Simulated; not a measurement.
A first try at a relaxation of the ions of LaOsN3, space group Pm-3m, using the program through its Python package.

The script reads `laosn3.xyz`:
```text
5
Lattice="3.950555 0.0 0.0 0.0 3.950555 0.0 0.0 0.0 3.950555" Properties=species:S:1:pos:R:3 pbc="T T T"
La    1.97527750    1.97527750    1.97527750
Os    0.00000000    0.00000000    0.00000000
N     1.97527750    0.00000000    0.00000000
N     0.00000000    1.97527750    0.00000000
N     0.00000000    0.00000000    1.97527750
```

`laosn3.py`:
```python
# -*- coding: utf-8 -*-
'''Ionic relaxation of LaOsN3.'''

from pathlib import Path

import dft
from ase import Atoms
from ase.neighborlist import neighbor_list
import numpy as np

system = dft.Crystal.from_extxyz('laosn3.xyz')
# a displaced start

setup = (
    system.move(3, to=[0.007594, 0.507594, 0.0]).calculation()
    .functional('r2scan')
    .basis(650)
    .kpoints(spacing=0.38)
    .occupations(dft.OccupationsMethod.FERMI_DIRAC)
    .mixing('anderson', beta=1.5, ndim=1)
    .scf(max_iterations=85)
    .relax(max_steps=30)
    .density()
    .potential()
    .electron_localization_function()
    .output_files(volumetric_format='npy')
)
steps = []


def collect(event):
    if event['event'] == 'relax_step':
        steps.append(event['data'])


out = setup.session().plan().execute(on_event=collect)
rep = out.report
print('step   energy (eV)     max comp. (eV/A)  SCF')
for s in steps:
    print(f'{s["step"]:4d} {s["lagrangian_ev"]:15.5f} {s["allowed_force_max_ev_ang"]:12.4f} {s["n_scf"]:5d}')

first, last = steps[0], steps[-1]
symbols = [site.symbol for site in out.lattice.sites]
print(f'energy gained {first["lagrangian_ev"] - last["lagrangian_ev"]:.4f} eV in {len(steps) - 1} steps')

print('relaxed fractional positions')
for site in out.lattice.sites:
    print(f'  {site.symbol:2s}', ' '.join(f'{v % 1:8.5f}' for v in np.round(site.position_frac, 5)))

print('atom   start x y z (A)              end x y z (A)')
for symbol, a, b in zip(symbols, first['positions_ang'], last['positions_ang']):
    print(f'{symbol:3s}', ' '.join(f'{v:8.4f}' for v in a), '  ', ' '.join(f'{v:8.4f}' for v in b))

final = Atoms(symbols, positions=last['positions_ang'], cell=out.lattice.cell_ang, pbc=True)
i, j, d = neighbor_list('ijd', final, 4.5)
print('neighbours within 1.15 times the shortest distance of each atom (A)')
for atom in range(len(final)):
    near = [m for m in np.argsort(d) if i[m] == atom]
    shell = [m for m in near if d[m] < 1.15 * d[near[0]]]
    print(f'{symbols[atom]}{atom} ({len(shell)}):', ', '.join(f'{symbols[j[m]]} {d[m]:.3f}' for m in shell))

print('%-22s %14.5f eV' % ('F = E - TS', rep['free_energy_ev']))
print('%-22s %14.5f eV' % ('E', rep['internal_energy_ev']))
print('%-22s %14.5f eV' % ('Harris-Foulkes', rep['harris_foulkes_ev']))
print('%-22s %14.5f eV' % ('Fermi level', rep['fermi_energy_ev']))

folder = Path(out.write_results('fields'))
print('densities in e/A^3, potentials in eV, ELF without unit')
for name in sorted(p.name for p in folder.glob('*.npy')):
    field = np.load(folder / name)
    print(f'{name:16s} {str(field.shape):16s} min {field.min():10.4f}  mean {field.mean():10.4f}  max {field.max():10.4f}')

v = out.potential()
line = v.v_es_ev.mean(axis=(0, 1))
print('planar mean of the electrostatic potential along the third grid axis (eV):')
print(np.round(line[:: max(len(line) // 12, 1)], 3))
```

Running `python laosn3.py` prints:
```text
Traceback (most recent call last):
  File "laosn3.py", line 36, in <module>
    out = setup.session().plan().execute(on_event=collect)
          ~~~~~~~~~~~~~^^
  ...
dft.RefusalError: invalid value for `scf.mixing.beta`: must be finite and in (0, 1]; got 1.5
```
(Library frames cut from the traceback.)

What is wrong, and how is it mended?

The fault: the mixing step is too large. The correction:

```diff
--- before
+++ after
@@ -19,3 +19,2 @@
     .occupations(dft.OccupationsMethod.FERMI_DIRAC)
-    .mixing('anderson', beta=1.5, ndim=1)
     .scf(max_iterations=85)
```

After the fix:

```console
$ python laosn3.py
step   energy (eV)     max comp. (eV/A)  SCF
   1    -18819.41161       0.4639     8
   2    -18819.41521       0.3177     6
   3    -18819.42114       0.0044     6
   4    -18819.42114       0.0044     2
energy gained 0.0095 eV in 3 steps
relaxed fractional positions
  La  0.50117  0.50154  0.50000
  Os  0.00153  0.00150  0.00000
  N   0.50160  0.00153  0.00000
  N   0.00184  0.50149  0.00000
  N   0.00145  0.00153  0.50000
atom   start x y z (A)              end x y z (A)
La    1.9753   1.9753   1.9753      1.9799   1.9813   1.9753
Os    0.0000   0.0000   0.0000      0.0060   0.0059   0.0000
N     1.9753   0.0000   0.0000      1.9816   0.0061   0.0000
N     0.0300   2.0053   0.0000      0.0073   1.9812   0.0000
N     0.0000   0.0000   1.9753      0.0057   0.0061   1.9753
neighbours within 1.15 times the shortest distance of each atom (A)
La0 (12): N 2.792, N 2.792, N 2.793, N 2.793, N 2.793, N 2.793, N 2.793, N 2.793, N 2.794, N 2.794, N 2.795, N 2.795
Os1 (6): N 1.975, N 1.975, N 1.975, N 1.975, N 1.975, N 1.976
N2 (2): Os 1.975, Os 1.976
N3 (2): Os 1.975, Os 1.975
N4 (2): Os 1.975, Os 1.975
F = E - TS               -18819.42114 eV
E                        -18819.37614 eV
Harris-Foulkes           -18819.42114 eV
Fermi level                  15.66817 eV
densities in e/A^3, potentials in eV, ELF without unit
elf.npy          (36, 36, 36)     min     0.0012  mean     0.3786  max     0.8558
rho.npy          (36, 36, 36)     min     0.0494  mean     0.6812  max     7.8907
v_es.npy         (36, 36, 36)     min   -61.1633  mean     6.8008  max    18.1734
v_tot.npy        (36, 36, 36)     min   -84.3731  mean    -6.1009  max    12.1338
planar mean of the electrostatic potential along the third grid axis (eV):
[-1.588  2.751 10.362 12.928  9.762  4.551  2.563  4.551  9.762 12.928
 10.362  2.751]
```

Reading the output:
- Total energies depend on the potentials; only differences at equal settings carry meaning. A total without «per atom» is that of the cell as typed.
- The run is spin-unpolarised.
- The mesh is modest for a metal, so energies can be off by several to tens of meV an atom and pressures by half a GPa or more; differences at equal mesh fare better.
- An absolute Fermi energy rests on an arbitrary zero of the periodic potential and has no direct meaning.
- Energies along a relaxation are free energies. A last row that repeats the one before re-solves the same geometry more tightly.
- Spin-orbit coupling, which matters for elements this heavy, is left out.
- Grid values close to the nuclei reflect the PAW or pseudopotential construction, not the all-electron fields.
- This cell is a computed structure, which may not be the phase found in nature.
- Timing: 99 s on 1 thread of Arm Neoverse V2 (shared host), peak memory 0.72 GiB.

(A comment or docstring line of the script was reworded after the run, the code is as it ran; lines on the test bed's own set-up are left out of the output.)
